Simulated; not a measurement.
# TePdSe (P1): convergence with wavefunction cutoff

Aim: find how far wavefunction cutoff must go before the results for TePdSe settle, at r2SCAN. This setting moves, with any that are tied to it; all else stays.

All numbers are computed with an electronic-structure code; they aren't measurements. Logs are shortened: lines on timing, memory, paths and dates and some standing lists are left out, and cuts for length are marked.

## (1) The cell of the first run

The typed cell holds 3 atoms: a = 3.927 Å, b = 3.927 Å, c = 5.029 Å, α = 90.00°, β = 90.00°, γ = 120.00°.

The cell comes from a database or a generator and needn't be the stable form of this composition.

The cell isn't the ideal one: atoms moved at random, drawn with an rms of 0.05 Å.

## (2) With wavefunction cutoff 400 eV

Contents of input.yaml:

```yaml
crystal:
  lattice:
    - [3.9274424298, 0.0, 0.0]
    - [-1.9637212149, 3.4012649161, 0.0]
    - [0.0, 0.0, 5.02889425]
  atoms:
    - { symbol: Te, position: [-0.013769, 0.000207, 0.724975] }
    - { symbol: Pd, position: [0.327973, 0.66838, -0.003169] }
    - { symbol: Se, position: [0.674249, 0.345422, 0.253626] }
hamiltonian:
  xc: r2scan
  pseudopotentials: { kind: nc, accuracy: stringent }
kpoints:
  mp_grid: { grid: [6, 6, 4] }
scf:
  occupations: { method: gaussian, width: 0.05 }
output:
  forces: true
  stress: true
  eigenvalues: true
basis:
  ecutwfc: "400 eV"
```

Potentials or basis: PseudoDojo stringent (PBE files).

Launch:

```console
$ dft run input.yaml --threads 2 --pin off --max-ram 5632MiB --backend cpu --events-out ev --progress --plain --runs-dir out
```

It took 21 s on 2 threads of Arm Neoverse V2, shared host; peak memory 0.39 GiB.

Results:

* Free energy: -19670.9765 eV
* Pressure: -20.3 GPa
* Largest force: 0.805 eV/Å
* Band gap on the k mesh: none (metal or under the smearing width)

## (3) With wavefunction cutoff 500 eV

Edit input.yaml of step 2 so:

```diff
@@ -21,2 +21,2 @@
 basis:
-  ecutwfc: "400 eV"
+  ecutwfc: "500 eV"
```

Potentials or basis: PseudoDojo stringent (PBE files).

Launch:

```console
$ dft run input.yaml --threads 2 --pin off --max-ram 5632MiB --backend cpu --events-out ev --progress --plain --runs-dir out
```

Wall time 27 s (2 threads of Arm Neoverse V2, shared host); peak memory 0.44 GiB.

What came out:

```yaml
Free_energy: -20136.0171 eV
Pressure: -1.8 GPa
Largest_force: 0.597 eV/Å
Band_gap_on_the_k_mesh: none (metal or under the smearing width)
```

## (4) With wavefunction cutoff 600 eV

Edit input.yaml of step 3 so:

```diff
@@ -21,2 +21,2 @@
 basis:
-  ecutwfc: "500 eV"
+  ecutwfc: "600 eV"
```

Launch:

```console
$ dft run input.yaml --threads 2 --pin off --max-ram 5632MiB --backend cpu --events-out ev --progress --plain --runs-dir out
```

Run time: 41 s. Hardware: 2 threads of Arm Neoverse V2, shared host; peak memory 0.5 GiB.

What came out:

| Quantity | Value |
| --- | --- |
| Free energy | -20396.1214 eV |
| Pressure | -3.7 GPa |
| Largest force | 0.336 eV/Å |
| Band gap on the k mesh | none (metal or under the smearing width) |

## (5) With wavefunction cutoff 700 eV

Edit input.yaml of step 4 so:

```diff
@@ -21,2 +21,2 @@
 basis:
-  ecutwfc: "600 eV"
+  ecutwfc: "700 eV"
```

Launch:

```console
$ dft run input.yaml --threads 2 --pin off --max-ram 5632MiB --backend cpu --events-out ev --progress --plain --runs-dir out
```

Wall time 42 s (2 threads of Arm Neoverse V2, shared host); peak memory 0.57 GiB.

What came out:

- Free energy: -20534.0227 eV
- Pressure: -0.2 GPa
- Largest force: 0.228 eV/Å
- Band gap on the k mesh: none (metal or under the smearing width)

## (6) With wavefunction cutoff 850 eV

Edit input.yaml of step 5 so:

```diff
@@ -21,2 +21,2 @@
 basis:
-  ecutwfc: "700 eV"
+  ecutwfc: "850 eV"
```

Potentials or basis: PseudoDojo stringent (PBE files).

Launch:

```console
$ dft run input.yaml --threads 2 --pin off --max-ram 5632MiB --backend cpu --events-out ev --progress --plain --runs-dir out
```

It took 41 s on 2 threads of Arm Neoverse V2, shared host; peak memory 0.7 GiB.

It converged, with:

| Property | Result |
| --- | --- |
| Free energy | -20619.4243 eV |
| Pressure | -0.6 GPa |
| Largest force | 0.254 eV/Å |
| Band gap on the k mesh | none (metal or under the smearing width) |

## (7) With wavefunction cutoff 1000 eV

Edit input.yaml of step 6 so:

```diff
@@ -21,2 +21,2 @@
 basis:
-  ecutwfc: "850 eV"
+  ecutwfc: "1000 eV"
```

Launch:

```console
$ dft run input.yaml --threads 2 --pin off --max-ram 5632MiB --backend cpu --events-out ev --progress --plain --runs-dir out
```

Run time: 52 s. Hardware: 2 threads of Arm Neoverse V2, shared host; peak memory 0.87 GiB.

It converged, with:

| Property | Result |
| --- | --- |
| Free energy | -20642.6094 eV |
| Pressure | -0.1 GPa |
| Largest force | 0.270 eV/Å |
| Band gap on the k mesh | none (metal or under the smearing width) |

## (8) With wavefunction cutoff 1200 eV

Edit input.yaml of step 7 so:

```diff
@@ -21,2 +21,2 @@
 basis:
-  ecutwfc: "1000 eV"
+  ecutwfc: "1200 eV"
```

Launch:

```console
$ dft run input.yaml --threads 2 --pin off --max-ram 5632MiB --backend cpu --events-out ev --progress --plain --runs-dir out
```

Wall time 64 s (2 threads of Arm Neoverse V2, shared host); peak memory 1 GiB.

It converged, with:

* Free energy: -20647.3990 eV
* Pressure: 0.0 GPa
* Largest force: 0.278 eV/Å
* Band gap on the k mesh: none (metal or under the smearing width)

## (9) With wavefunction cutoff 1400 eV

Edit input.yaml of step 8 so:

```diff
@@ -21,2 +21,2 @@
 basis:
-  ecutwfc: "1200 eV"
+  ecutwfc: "1400 eV"
```

Potentials or basis: PseudoDojo stringent (PBE files).

Launch:

```console
$ dft run input.yaml --threads 2 --pin off --max-ram 5632MiB --backend cpu --events-out ev --progress --plain --runs-dir out
```

It took 85 s on 2 threads of Arm Neoverse V2, shared host; peak memory 1.2 GiB.

The run converged. Its results:

```
Free energy            : -20647.6398 eV
Pressure               : 0.0 GPa
Largest force          : 0.279 eV/Å
Band gap on the k mesh : none (metal or under the smearing width)
```

## (10) With wavefunction cutoff 1700 eV

Edit input.yaml of step 9 so:

```diff
@@ -21,2 +21,2 @@
 basis:
-  ecutwfc: "1400 eV"
+  ecutwfc: "1700 eV"
```

Potentials or basis: PseudoDojo stringent (PBE files).

Launch:

```console
$ dft run input.yaml --threads 2 --pin off --max-ram 5632MiB --backend cpu --events-out ev --progress --plain --runs-dir out
```

The program printed:

```text
Warning: hamiltonian.xc reads the kinetic-energy density τ on the library's norm-conserving files, and those of Te, Pd, Se were made for PBE. This build holds files of Te, Pd, Se that were made for r²SCAN, which a deck under this functional can read where it names no table (hamiltonian.pseudopotentials.accuracy or source), types no xc_functional and has no exact exchange, max_exx_coeff or level of output.embedding that keeps them out. To compare such runs, type hamiltonian.pseudopotentials: {kind: paw, frozen_core: stored} on both or, where PAW refuses one, {kind: nc, accuracy: standard}
Warning: RAYON_NUM_THREADS=2 ignored (pool sized by the plan → 2); use --threads N
Engine: dft, aarch64-unknown-linux-gnu
Pseudopotentials: kind: nc
Pseudopotential: Te, nc, valence charge 24, recommended cutoff 1450 eV (normal), Te.nc.paw (PseudoDojo's, or run here from an input of PseudoDojo's; its table is named by hamiltonian.pseudopotentials.accuracy)
Pseudopotential: Pd, nc, valence charge 18, recommended cutoff 1115.666836 eV (normal), Pd.nc.paw (PseudoDojo's, or run here from an input of PseudoDojo's; its table is named by hamiltonian.pseudopotentials.accuracy)
Pseudopotential: Se, nc, valence charge 24, recommended cutoff 1414.992085 eV (normal), Se.nc.paw (PseudoDojo's, or run here from an input of PseudoDojo's; its table is named by hamiltonian.pseudopotentials.accuracy)
Functional definition: r2SCAN
  parameter k0 = 0.174
  parameter k1 = 0.065
  parameter a1 = 4.9479
  exchange = r2scan_x(k0 = k0, k1 = k1, a1 = a1)
  correlation = r2scan_c
Crystal: 3 atoms, lattice volume = 67.177 Å³
Basis set: ecut = 1700 eV, 10695 PW (Γ), exchange–correlation on 216×216×288 points (64 copies of the dense FFT grid, shifted against one another)
Bands: 40, of which v1, the nominal top of the filled ones, is band 33 counted from 1 (32 counted from 0)
Symmetry: 1 space group operations
[... 32 lines left out ...]
  E_xc         = -2471.502758
  E_vxc        = -2519.197663  (∫ρ·V_xc dr)
  E_vtau       = 183.154440  (kinetic-family band-sum trace: ∫τ·v_τ [+ j·A + Jᵃ·Aᵃ] dr)
  E_ewald      = -10476.303494
  E_smearing   = -0.002939  (= −TS)
  E_closure    = -0.000000  (closes the sum)
  Σ components = -20647.644993   (vs F -20647.644993, Δ=0.00e0)
--- Forces (eV/Å), atoms counted from 1 ---
  atom   1  Te     0.12125889    -0.01331520    -0.08474615
  atom   2  Pd    -0.05832077     0.09627716     0.25526943
  atom   3  Se    -0.06296612    -0.08297359    -0.17052885
  max |Σ_I F_I| component: 2.80e-5 eV/Å
--- Stress (GPa, compression-positive) ---
        0.051931       0.502880      -0.840420
        0.502880      -0.392556      -0.422087
       -0.840420      -0.422087       0.257275
  P = ⅓ Tr σ = -0.0278 GPa (-0.278 kbar)
--- Band table (eV; the first three rows and the last of 76) ---
  k-point 0: bands = ["-201.7864", "-151.3099", "-138.5863", "-138.5437", "-138.5391", "-99.7863", "-99.7738", "-99.7581", "-74.7915", "-39.4589", "-39.4251", "-39.3662", "-35.5512", "-35.5394", "-35.5357", "-35.4966", "-35.4962", "-24.7812", "-24.7770", "-24.7677", "-24.7574", "-24.7552", "-1.4697", "1.8409", "7.0845", "8.0648", "8.1050", "9.9202", "9.9379", "11.0642", "12.8778", "13.0867", "14.3147", "14.4927", "14.9538", "17.2770", "19.2421", "20.8406", "21.1579", "24.2106"]
  k-point 1: bands = ["-201.7864", "-151.3099", "-138.5863", "-138.5437", "-138.5391", "-99.7863", "-99.7738", "-99.7581", "-74.7915", "-39.4589", "-39.4251", "-39.3663", "-35.5512", "-35.5394", "-35.5357", "-35.4966", "-35.4962", "-24.7812", "-24.7769", "-24.7677", "-24.7574", "-24.7552", "-1.2104", "1.1817", "7.9955", "8.1186", "8.1702", "9.9035", "9.9200", "11.0868", "12.5394", "12.5935", "13.6714", "14.9406", "15.0102", "17.9801", "20.0649", "20.4747", "20.6487", "23.0945"]
  k-point 2: bands = ["-201.7864", "-151.3099", "-138.5863", "-138.5437", "-138.5391", "-99.7863", "-99.7738", "-99.7581", "-74.7915", "-39.4589", "-39.4251", "-39.3663", "-35.5512", "-35.5394", "-35.5357", "-35.4966", "-35.4962", "-24.7812", "-24.7769", "-24.7677", "-24.7574", "-24.7552", "-0.7815", "0.4311", "8.1544", "8.2354", "9.1226", "9.8913", "9.9044", "11.1351", "12.2526", "12.2793", "12.3480", "15.4449", "15.4906", "19.0324", "20.1503", "20.1544", "20.6203", "22.3073"]
  k-point 75: bands = ["-201.7864", "-151.3099", "-138.5863", "-138.5437", "-138.5391", "-99.7863", "-99.7738", "-99.7581", "-74.7913", "-39.4608", "-39.4285", "-39.3661", "-35.5511", "-35.5396", "-35.5355", "-35.4965", "-35.4962", "-24.7820", "-24.7738", "-24.7678", "-24.7572", "-24.7508", "-0.1927", "1.4981", "6.8436", "7.8135", "8.3344", "9.5316", "10.1755", "10.2271", "10.5659", "11.3965", "12.9728", "13.8100", "14.8392", "18.8753", "19.1051", "21.4742", "23.1379", "24.3353"]
```

It took 1.9 min on 2 threads of Arm Neoverse V2, shared host; peak memory 1.6 GiB.

Results:

```yaml
Free_energy: -20647.6450 eV
Pressure: 0.0 GPa
Largest_force: 0.279 eV/Å
Band_gap_on_the_k_mesh: none (metal or under the smearing width)
```

## (11) Summary

```csv
wavefunction cutoff,"energy less the tightest run, at zero smearing (meV/atom)",pressure (GPa),largest force (eV/Å),SCF cycles,CPU time (s),peak memory (GiB)
400 eV,325556.06,-20.26,0.805,10,42,0.39
500 eV,170542.52,-1.77,0.597,9,54,0.44
600 eV,83841.22,-3.65,0.336,9,82,0.5
700 eV,37874.30,-0.24,0.228,9,83,0.57
850 eV,9406.98,-0.65,0.254,9,82,0.7
1000 eV,1678.57,-0.08,0.270,9,100,0.87
1200 eV,81.99,-0.02,0.278,9,130,1
1400 eV,1.74,-0.03,0.279,9,170,1.2
1700 eV,0.00,-0.03,0.279,9,230,1.6
```

Against the tightest run, the pressure stays within 0.1 GPa from 1000 eV on; the largest force stays within 0.005 eV/Å from 1200 eV on. Not settled before the last step: the energy (to 1 meV/atom). The tightest run that finished is the yardstick and may itself not be fully converged.

Caveats: the meta-GGA runs on potentials made for a GGA; the potentials were made for another functional, which shifts forces and pressure.
